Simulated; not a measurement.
**C2H6FNSi: single points with varied inputs**

Aim: run C2H6FNSi under a spread of inputs, and see what each costs and gives.

Method: the settings change from run to run; program: unnamed code, Gaussian basis.

## Step 1: The geometry

An earlier PBE0-D4 in a triple-zeta def2 set relaxation fixed the geometry.

11 atoms, charge 0, spin multiplicity 1.

Atoms are counted from 1 here; the program's logs count them from 0.

Bond lengths: C1–Si2 1.859 Å, C1–H6 1.093 Å, C1–H7 1.092 Å, C1–H8 1.092 Å, Si2–N3 1.741 Å, Si2–H9 1.495 Å, Si2–H10 1.485 Å, N3–C4 1.234 Å, C4–F5 1.338 Å, C4–H11 1.095 Å. Angles: Si2–C1–H6 110.5°, Si2–C1–H7 110.9°, Si2–C1–H8 110.5°, H6–C1–H7 108.2°, H6–C1–H8 108.4°, H7–C1–H8 108.3°, C1–Si2–N3 108.8°, C1–Si2–H9 110.6°, C1–Si2–H10 111.2°, N3–Si2–H9 110.7°, N3–Si2–H10 106.9°, H9–Si2–H10 108.6°, Si2–N3–C4 125.4°, N3–C4–F5 121.4°, N3–C4–H11 129.6°, F5–C4–H11 109.0°.

Geometry (Å):

```mol
C2H6FNSi
  3D, bonds by distance, orders not assigned

 11 10  0  0  0  0  0  0  0  0999 V2000
   -1.1424    0.7997    1.1595 C   0  0
    0.2814    0.7198   -0.0327 Si  0  0
    0.0560   -0.6485   -1.0847 N   0  0
    0.8535   -1.5786   -1.2289 C   0  0
    0.5939   -2.5985   -2.0554 F   0  0
   -1.0520    1.6763    1.8057 H   0  0
   -1.1702   -0.0898    1.7928 H   0  0
   -2.0894    0.8654    0.6198 H   0  0
    1.5787    0.6117    0.7023 H   0  0
    0.3263    1.9254   -0.8980 H   0  0
    1.8296   -1.7399   -0.7600 H   0  0
  1  2  8  0
  2  3  8  0
  3  4  8  0
  4  5  8  0
  1  6  8  0
  1  7  8  0
  1  8  8  0
  2  9  8  0
  2 10  8  0
  4 11  8  0
M  END
```

## Step 2: B3LYP/6-31G

This run has charge +1, multiplicity 2, restricted open-shell orbitals, D3(BJ) with three-body dispersion.

Contents of in.yaml:

```yaml
crystal:
  periodic: [false, false, false]
  atoms:
    - {symbol: C, position_ang: [-1.142401, 0.799730, 1.159465]}
    - {symbol: Si, position_ang: [0.281441, 0.719789, -0.032731]}
    - {symbol: N, position_ang: [0.056009, -0.648544, -1.084653]}
    - {symbol: C, position_ang: [0.853453, -1.578593, -1.228917]}
    - {symbol: F, position_ang: [0.593948, -2.598520, -2.055388]}
    - {symbol: H, position_ang: [-1.051985, 1.676329, 1.805703]}
    - {symbol: H, position_ang: [-1.170189, -0.089768, 1.792820]}
    - {symbol: H, position_ang: [-2.089446, 0.865398, 0.619779]}
    - {symbol: H, position_ang: [1.578671, 0.611665, 0.702258]}
    - {symbol: H, position_ang: [0.326347, 1.925438, -0.897978]}
    - {symbol: H, position_ang: [1.829649, -1.739921, -0.759957]}
basis:
  gaussian: {orbitals: 6-31G}
total_charge: 1
magnetization: {spin_polarized: false, initial_magnetization: 1}
hamiltonian: {xc: {name: B3LYP}, dispersion: d3bjatm}
output: {forces: true}
```

On the command line:

```bash
$ dft run in.yaml --threads 4 --pin off --events-out ev --progress --plain --max-ram 10444MiB
```

The program printed (excerpt; [...] marks lines left out):

```text
Functional definition: B3LYP
  name "B3LYP"
  cite "Stephens, Devlin, Chabalowski & Frisch, J. Phys. Chem. 98, 11623 (1994) doi:10.1021/j100096a001"
  cite "Becke, Phys. Rev. A 38, 3098 (1988) doi:10.1103/PhysRevA.38.3098"
  cite "Lee, Yang & Parr, Phys. Rev. B 37, 785 (1988) doi:10.1103/PhysRevB.37.785"
  cite "Vosko, Wilk & Nusair, Can. J. Phys. 58, 1200 (1980) doi:10.1139/p80-159"
[...]
793 factors; integrals over basis functions are off by at most 2.3e-4 eV
[...]
mean field -14243.58580170 eV, -523.4421235634 hartree, gradient 9.4e-6 eV, S^2 0.750000; 5 other end points of the search recorded, 0 dependent functions left out
[...]
reference -14243.58601763 eV, -523.4421314984 hartree; 24, 23 occupied and 37, 38 virtual orbitals, 793 factors
Total energy: -14243.96057735 eV, -523.4558963145 hartree
Atom 0 at    -1.142401     0.799730     1.159465 Å, force    -0.408195    -0.305680     0.572345 eV/Å
Atom 1 at     0.281441     0.719789    -0.032731 Å, force    -1.353652     4.098225     1.182266 eV/Å
Atom 2 at     0.056009    -0.648544    -1.084653 Å, force     0.508797     0.280611     0.360229 eV/Å
Atom 3 at     0.853453    -1.578593    -1.228917 Å, force     1.076320    -3.309270    -1.589989 eV/Å
Atom 4 at     0.593948    -2.598520    -2.055388 Å, force    -0.196231    -0.592224    -0.442135 eV/Å
Atom 5 at    -1.051985     1.676329     1.805703 Å, force     0.035029     0.054928    -0.003398 eV/Å
Atom 6 at    -1.170189    -0.089768     1.792820 Å, force    -0.066463    -0.016857     0.128668 eV/Å
Atom 7 at    -2.089446     0.865398     0.619779 Å, force    -0.069587     0.071934    -0.089388 eV/Å
Atom 8 at     1.578671     0.611665     0.702258 Å, force     0.432746    -0.702105    -0.108668 eV/Å
Atom 9 at     0.326347     1.925438    -0.897978 Å, force     0.152941    -0.082016    -0.214630 eV/Å
Atom 10 at     1.829649    -1.739921    -0.759957 Å, force    -0.111705     0.502455     0.204700 eV/Å
Dipole moment:     0.430911     0.128364     0.313086 e Å
```

Wall time 3 s (4 threads of Intel Xeon Platinum 8488C, shared host).

Largest force 4.475 eV/Å.

## Step 3: wB97X/def2-SVP

This run has charge +1, multiplicity 2, relativity set to scalar, high accuracy.

Changes to in.yaml since step 2:

```diff
@@ -15,6 +15,7 @@
 basis:
-  gaussian: {orbitals: 6-31G}
+  gaussian: {orbitals: def2-SVP}
 total_charge: 1
-magnetization: {spin_polarized: false, initial_magnetization: 1}
-hamiltonian: {xc: {name: B3LYP}, dispersion: d3bjatm}
+magnetization: {spin_polarized: true, initial_magnetization: 1}
+hamiltonian: {xc: {name: wB97X}, pseudopotentials: {relativity: scalar}}
+accuracy: high
 output: {forces: true}
```

Launched as before.

The program printed (excerpt; [...] marks lines left out):

```text
Functional definition: wB97X
  name "wB97X"
  cite "Chai & Head-Gordon, J. Chem. Phys. 128, 084106 (2008) doi:10.1063/1.2834918"
  cite "Becke, J. Chem. Phys. 107, 8554 (1997) doi:10.1063/1.475007"
[...]
  # The coefficients of nought are those of the uniform gas.
[...]
      + exact_x_lr(omega)
[...]
      + integral(e_c_pw_opposite_spin*poly(b97_u_opposite, 1, cos1, cos2, cos3, cos4))
2426 factors; integrals over basis functions are off by at most 3.9e-9 eV
408 factors; integrals over basis functions are off by at most 1.9e-9 eV
[...]
mean field -14255.74734312 eV, -523.8890519671 hartree, gradient 6.4e-8 eV, S^2 0.761904; 2 other end points of the search recorded, 0 dependent functions left out
[...]
reference -14255.74734024 eV, -523.8890518613 hartree; 24, 23 occupied and 80, 81 virtual orbitals, 2426 factors
Total energy: -14255.74734024 eV, -523.8890518613 hartree
[...]
Atom 1 at     0.281441     0.719789    -0.032731 Å, force    -1.701329     3.863592     1.688506 eV/Å
Atom 2 at     0.056009    -0.648544    -1.084653 Å, force     0.734964     0.031706     0.397998 eV/Å
Atom 3 at     0.853453    -1.578593    -1.228917 Å, force    -0.065965    -4.783218    -3.219298 eV/Å
Atom 4 at     0.593948    -2.598520    -2.055388 Å, force     0.242388     1.741791     1.292794 eV/Å
Atom 5 at    -1.051985     1.676329     1.805703 Å, force     0.095092     0.246709     0.106639 eV/Å
Atom 6 at    -1.170189    -0.089768     1.792820 Å, force    -0.052270    -0.209140     0.237498 eV/Å
Atom 7 at    -2.089446     0.865398     0.619779 Å, force    -0.263982     0.081133    -0.141755 eV/Å
Atom 8 at     1.578671     0.611665     0.702258 Å, force     0.257959    -0.782201    -0.382268 eV/Å
Atom 9 at     0.326347     1.925438    -0.897978 Å, force     0.133330    -0.252369    -0.164894 eV/Å
Atom 10 at     1.829649    -1.739921    -0.759957 Å, force     0.279386     0.484593     0.485869 eV/Å
Dipole moment:     0.424378    -0.024821     0.165054 e Å
```

Run time: 26 s. Hardware: 4 threads of Intel Xeon Platinum 8488C, shared host; peak memory 1.1 GiB.

Largest force 5.766 eV/Å, ⟨S²⟩ 0.762.

## Step 4: wB97X-V/def2-mTZVPP

Options: coordinates scaled by 1.25, relativity set to scalar.

Contents of in.yaml:

```yaml
crystal:
  periodic: [false, false, false]
  atoms:
    - {symbol: C, position_ang: [-1.428001, 0.999663, 1.449331]}
    - {symbol: Si, position_ang: [0.351801, 0.899736, -0.040914]}
    - {symbol: N, position_ang: [0.070012, -0.810680, -1.355816]}
    - {symbol: C, position_ang: [1.066816, -1.973242, -1.536146]}
    - {symbol: F, position_ang: [0.742435, -3.248151, -2.569235]}
    - {symbol: H, position_ang: [-1.314981, 2.095411, 2.257129]}
    - {symbol: H, position_ang: [-1.462737, -0.112210, 2.241025]}
    - {symbol: H, position_ang: [-2.611808, 1.081747, 0.774723]}
    - {symbol: H, position_ang: [1.973339, 0.764581, 0.877822]}
    - {symbol: H, position_ang: [0.407934, 2.406797, -1.122473]}
    - {symbol: H, position_ang: [2.287061, -2.174901, -0.949946]}
basis:
  gaussian: {orbitals: def2-mTZVPP}
hamiltonian: {xc: {name: wB97X-V}, pseudopotentials: {relativity: scalar}}
output: {forces: true}
```

Same command.

The program printed (excerpt; [...] marks lines left out):

```text
Functional definition: wB97X-V
  name "wB97X-V"
  cite "Mardirossian & Head-Gordon, Phys. Chem. Chem. Phys. 16, 9904 (2014) doi:10.1039/C3CP54374A"
  cite "Becke, J. Chem. Phys. 107, 8554 (1997) doi:10.1063/1.475007"
  cite "Vydrov & Van Voorhis, J. Chem. Phys. 133, 244103 (2010) doi:10.1063/1.3521275"
[...]
      + integral(e_c_pw_opposite_spin*poly(b97_u_opposite, cos0, cos1)) + vv10(b, c)
1266 factors; their error is unknown
354 factors; integrals over basis functions are off by at most 8.7e-6 eV
[...]
mean field -14263.54595947 eV, -524.1756458319 hartree, gradient 7.9e-5 eV, S^2 0.000000; 0 other end points of the search recorded, 0 dependent functions left out
[...]
reference -14263.54595745 eV, -524.1756457576 hartree; 24, 24 occupied and 119, 119 virtual orbitals, 1266 factors
Total energy: -14263.54595745 eV, -524.1756457576 hartree
Relativity: scalar
[...]
Atom 1 at     0.351801     0.899736    -0.040914 Å, force     0.492068    -0.302533     0.182001 eV/Å
Atom 2 at     0.070012    -0.810680    -1.355816 Å, force     6.109478    -5.788931    -0.178646 eV/Å
Atom 3 at     1.066816    -1.973242    -1.536146 Å, force    -2.896965     4.133768     1.056438 eV/Å
Atom 4 at     0.742435    -3.248151    -2.569235 Å, force     0.887778     4.454347     3.455011 eV/Å
Atom 5 at    -1.314981     2.095411     2.257129 Å, force    -0.251967    -3.730239    -2.866559 eV/Å
Atom 6 at    -1.462737    -0.112210     2.241025 Å, force     0.206555     3.817062    -2.806036 eV/Å
Atom 7 at    -2.611808     1.081747     0.774723 Å, force     4.152825    -0.289483     2.266748 eV/Å
Atom 8 at     1.973339     0.764581     0.877822 Å, force    -2.901454     0.225658    -1.622113 eV/Å
Atom 9 at     0.407934     2.406797    -1.122473 Å, force    -0.174731    -2.857605     1.873025 eV/Å
Atom 10 at     2.287061    -2.174901    -0.949946 Å, force    -4.312235     0.434038    -2.255708 eV/Å
Dipole moment:     0.255093     0.571552     0.697427 e Å
```

Run time: 3.3 s. Hardware: 4 threads of Intel Xeon Platinum 8488C, shared host; peak memory 0.45 GiB.

Largest force 8.418 eV/Å, dipole 4.50 D.

## Step 5: MP2/pcseg-2

This run has atoms shaken by 0.08 Å, high accuracy.

Contents of in.yaml:

```yaml
crystal:
  periodic: [false, false, false]
  atoms:
    - {symbol: C, position_ang: [-1.209372, 0.750906, 1.071881]}
    - {symbol: Si, position_ang: [0.281134, 0.610031, 0.012362]}
    - {symbol: N, position_ang: [-0.096935, -0.473787, -1.116145]}
    - {symbol: C, position_ang: [0.884850, -1.577494, -1.195270]}
    - {symbol: F, position_ang: [0.464366, -2.597229, -1.982239]}
    - {symbol: H, position_ang: [-1.016228, 1.644608, 1.874502]}
    - {symbol: H, position_ang: [-1.210048, -0.160711, 1.744859]}
    - {symbol: H, position_ang: [-2.083116, 0.855449, 0.727613]}
    - {symbol: H, position_ang: [1.460136, 0.638058, 0.740925]}
    - {symbol: H, position_ang: [0.330514, 1.794710, -0.929100]}
    - {symbol: H, position_ang: [1.799273, -1.746162, -0.762507]}
basis:
  gaussian: {orbitals: pcseg-2}
hamiltonian: {xc: {name: HF}}
correlation: {method: mp2}
accuracy: high
```

Same command.

The program printed:

```text
Functional definition: HF
  name "HF"
  cite "Fock, Z. Phys. 61, 126 (1930) doi:10.1007/BF01340294"
  parent pbe
  exchange = exact_x
  correlation = 0
4408 factors; integrals over basis functions are off by at most 2.5e-8 eV
mean field evaluation 1: about -14198.5122 eV, gradient 5.1e1 eV
mean field evaluation 2: about -14198.7919 eV, gradient 5.1e1 eV
mean field evaluation 4: about -14205.0095 eV, gradient 6.9e0 eV
mean field evaluation 8: about -14205.1783 eV, gradient 6.9e-1 eV
mean field evaluation 16: about -14205.1826 eV, gradient 1.2e-8 eV
mean field -14205.18260897 eV, -522.0308322611 hartree, gradient 1.9e-8 eV, S^2 0.000000; 0 other end points of the search recorded, 0 dependent functions left out; unrestricted orbitals would lower it
9 core orbitals not correlated: weight in the atoms' cores, before any rotation towards them, 1.000 or more for the frozen orbitals, at most 0.000 for the correlated occupied ones
reference -14205.18260897 eV, -522.0308322611 hartree; 15, 15 occupied and 214, 214 virtual orbitals, 4408 factors
second order -24.90949168 eV of doubles, -0.00000000 eV of singles
Total energy: -14230.09210065 eV, -522.9462391959 hartree
```

Run time: 9.5 s. Hardware: 4 threads of Intel Xeon Platinum 8488C, shared host; peak memory 1.5 GiB.

## Step 6: PBE/def2-TZVPP

This run has multiplicity 3, restricted open-shell orbitals, a grid of angular degree 23, D3(BJ) dispersion, the search for lower states set to off.

Contents of in.yaml:

```yaml
crystal:
  periodic: [false, false, false]
  atoms:
    - {symbol: C, position_ang: [-1.142401, 0.799730, 1.159465]}
    - {symbol: Si, position_ang: [0.281441, 0.719789, -0.032731]}
    - {symbol: N, position_ang: [0.056009, -0.648544, -1.084653]}
    - {symbol: C, position_ang: [0.853453, -1.578593, -1.228917]}
    - {symbol: F, position_ang: [0.593948, -2.598520, -2.055388]}
    - {symbol: H, position_ang: [-1.051985, 1.676329, 1.805703]}
    - {symbol: H, position_ang: [-1.170189, -0.089768, 1.792820]}
    - {symbol: H, position_ang: [-2.089446, 0.865398, 0.619779]}
    - {symbol: H, position_ang: [1.578671, 0.611665, 0.702258]}
    - {symbol: H, position_ang: [0.326347, 1.925438, -0.897978]}
    - {symbol: H, position_ang: [1.829649, -1.739921, -0.759957]}
basis:
  gaussian: {orbitals: def2-TZVPP, final_grid: {core_spheres: 8, valence_spheres: 7, degree: 23}}
magnetization: {spin_polarized: false, initial_magnetization: 2}
hamiltonian: {xc: {name: PBE}, dispersion: d3bj}
scf: {lower_state_search: off}
output: {forces: true}
```

Same command.

The program printed (excerpt; [...] marks lines left out):

```text
Functional definition: PBE
  name "PBE"
  cite "Perdew, Burke & Ernzerhof, Phys. Rev. Lett. 77, 3865 (1996) doi:10.1103/PhysRevLett.77.3865"
  parent pbe
[...]
1313 factors; their error is unknown
[...]
mean field -14243.31075383 eV, -523.4320157405 hartree, gradient 2.7e-6 eV, S^2 2.000000; 0 other end points of the search recorded, 0 dependent functions left out
[...]
reference -14243.31079259 eV, -523.4320171650 hartree; 25, 23 occupied and 225, 227 virtual orbitals, 1313 factors
Total energy: -14243.52433951 eV, -523.4398648694 hartree
Atom 0 at    -1.142401     0.799730     1.159465 Å, force     0.125102     0.099948     0.100563 eV/Å
Atom 1 at     0.281441     0.719789    -0.032731 Å, force    -1.412061     0.601926    -0.514322 eV/Å
Atom 2 at     0.056009    -0.648544    -1.084653 Å, force    -3.205033     6.199607     2.361197 eV/Å
Atom 3 at     0.853453    -1.578593    -1.228917 Å, force     5.107971    -6.145480    -1.068971 eV/Å
Atom 4 at     0.593948    -2.598520    -2.055388 Å, force    -0.585067    -1.377346    -1.302432 eV/Å
Atom 5 at    -1.051985     1.676329     1.805703 Å, force    -0.045211     0.223746     0.173893 eV/Å
Atom 6 at    -1.170189    -0.089768     1.792820 Å, force    -0.001481    -0.169874     0.107435 eV/Å
Atom 7 at    -2.089446     0.865398     0.619779 Å, force    -0.153365     0.028281    -0.114197 eV/Å
Atom 8 at     1.578671     0.611665     0.702258 Å, force     0.167739    -0.362633    -0.153274 eV/Å
Atom 9 at     0.326347     1.925438    -0.897978 Å, force     0.084845     0.332228     0.070848 eV/Å
Atom 10 at     1.829649    -1.739921    -0.759957 Å, force    -0.083440     0.569598     0.339260 eV/Å
Dipole moment:     0.005962     0.325790     0.413222 e Å
Checks for a lower state left out: stability, starts, cluster_reference, orbital_swaps, neighbouring_geometries, increment
```

It took 2.1 s on 4 threads of Intel Xeon Platinum 8488C, shared host; peak memory 0.33 GiB.

Largest force 8.062 eV/Å, dipole 2.53 D.

## Step 7: CAM-B3LYP/aug-cc-pVDZ

Set apart from the defaults: a grid of angular degree 11.

Changes to in.yaml since step 6:

```diff
@@ -15,6 +15,4 @@
 basis:
-  gaussian: {orbitals: def2-TZVPP, final_grid: {core_spheres: 8, valence_spheres: 7, degree: 23}}
-magnetization: {spin_polarized: false, initial_magnetization: 2}
-hamiltonian: {xc: {name: PBE}, dispersion: d3bj}
-scf: {lower_state_search: off}
+  gaussian: {orbitals: aug-cc-pVDZ, final_grid: {core_spheres: 5, valence_spheres: 4, degree: 11}}
+hamiltonian: {xc: {name: CAM-B3LYP}}
 output: {forces: true}
```

Same command.

The program printed (excerpt; [...] marks lines left out):

```text
Functional definition: CAM-B3LYP
  name "CAM-B3LYP"
  cite "Yanai, Tew & Handy, Chem. Phys. Lett. 393, 51 (2004) doi:10.1016/j.cplett.2004.06.011"
  cite "Iikura, Tsuneda, Yanai & Hirao, J. Chem. Phys. 115, 3540 (2001) doi:10.1063/1.1383587"
  cite "Becke, Phys. Rev. A 38, 3098 (1988) doi:10.1103/PhysRevA.38.3098"
  cite "Lee, Yang & Parr, Phys. Rev. B 37, 785 (1988) doi:10.1103/PhysRevB.37.785"
  cite "Vosko, Wilk & Nusair, Can. J. Phys. 58, 1200 (1980) doi:10.1139/p80-159"
[...]
  # Exact exchange under (alpha + beta erf(omega r))/r, Becke's under what is left of 1/r.
[...]
1697 factors; integrals over basis functions are off by at most 7.5e-4 eV
758 factors; integrals over basis functions are off by at most 4.9e-6 eV
[...]
mean field -14254.81173600 eV, -523.8546690397 hartree, gradient 2.2e-5 eV, S^2 0.000000; 0 other end points of the search recorded, 0 dependent functions left out
[...]
Atom 1 at     0.281441     0.719789    -0.032731 Å, force     0.109246     0.501573     0.337186 eV/Å
Atom 2 at     0.056009    -0.648544    -1.084653 Å, force    -0.386121    -0.213262    -0.387264 eV/Å
Atom 3 at     0.853453    -1.578593    -1.228917 Å, force     0.257819     0.161137     0.226216 eV/Å
Atom 4 at     0.593948    -2.598520    -2.055388 Å, force    -0.059072    -0.418781    -0.377595 eV/Å
Atom 5 at    -1.051985     1.676329     1.805703 Å, force     0.033685     0.157730     0.047201 eV/Å
Atom 6 at    -1.170189    -0.089768     1.792820 Å, force    -0.027677    -0.178489     0.169143 eV/Å
Atom 7 at    -2.089446     0.865398     0.619779 Å, force    -0.070637     0.007380    -0.113929 eV/Å
Atom 8 at     1.578671     0.611665     0.702258 Å, force     0.090073    -0.016448     0.026875 eV/Å
Atom 9 at     0.326347     1.925438    -0.897978 Å, force    -0.025282     0.059006    -0.062919 eV/Å
Atom 10 at     1.829649    -1.739921    -0.759957 Å, force     0.125441    -0.095425     0.074957 eV/Å
Dipole moment:     0.193045     0.152280     0.382925 e Å
```

It took 2.8 s on 4 threads of Intel Xeon Platinum 8488C, shared host; peak memory 0.63 GiB.

Largest force 0.614 eV/Å, dipole 2.19 D.

## Step 8: B97/6-31G

Options: charge +1, multiplicity 2, relativity set to none.

Changes to in.yaml since step 7:

```diff
@@ -15,4 +15,5 @@
 basis:
-  gaussian: {orbitals: aug-cc-pVDZ, final_grid: {core_spheres: 5, valence_spheres: 4, degree: 11}}
-hamiltonian: {xc: {name: CAM-B3LYP}}
-output: {forces: true}
+  gaussian: {orbitals: 6-31G}
+total_charge: 1
+magnetization: {spin_polarized: true, initial_magnetization: 1}
+hamiltonian: {xc: {name: B97}, pseudopotentials: {relativity: none}}
```

Same command.

The program printed (excerpt; [...] marks lines left out):

```text
Functional definition: B97
  name "B97"
  cite "Becke, J. Chem. Phys. 107, 8554 (1997) doi:10.1063/1.475007"
[...]
      + integral(e_c_pw_opposite_spin*poly(b97_u_opposite, cos0, cos1, cos2))
793 factors; integrals over basis functions are off by at most 2.3e-4 eV
[...]
mean field -14239.92567307 eV, -523.3076163170 hartree, gradient 2.9e-5 eV, S^2 0.759674; 3 other end points of the search recorded, 0 dependent functions left out
reference -14239.92569151 eV, -523.3076169947 hartree; 24, 23 occupied and 37, 38 virtual orbitals, 793 factors
Total energy: -14239.92569151 eV, -523.3076169947 hartree
```

Wall time 3.4 s (4 threads of Intel Xeon Platinum 8488C, shared host); peak memory 0.29 GiB.

⟨S²⟩ 0.760.

[end of part 1 of 2]
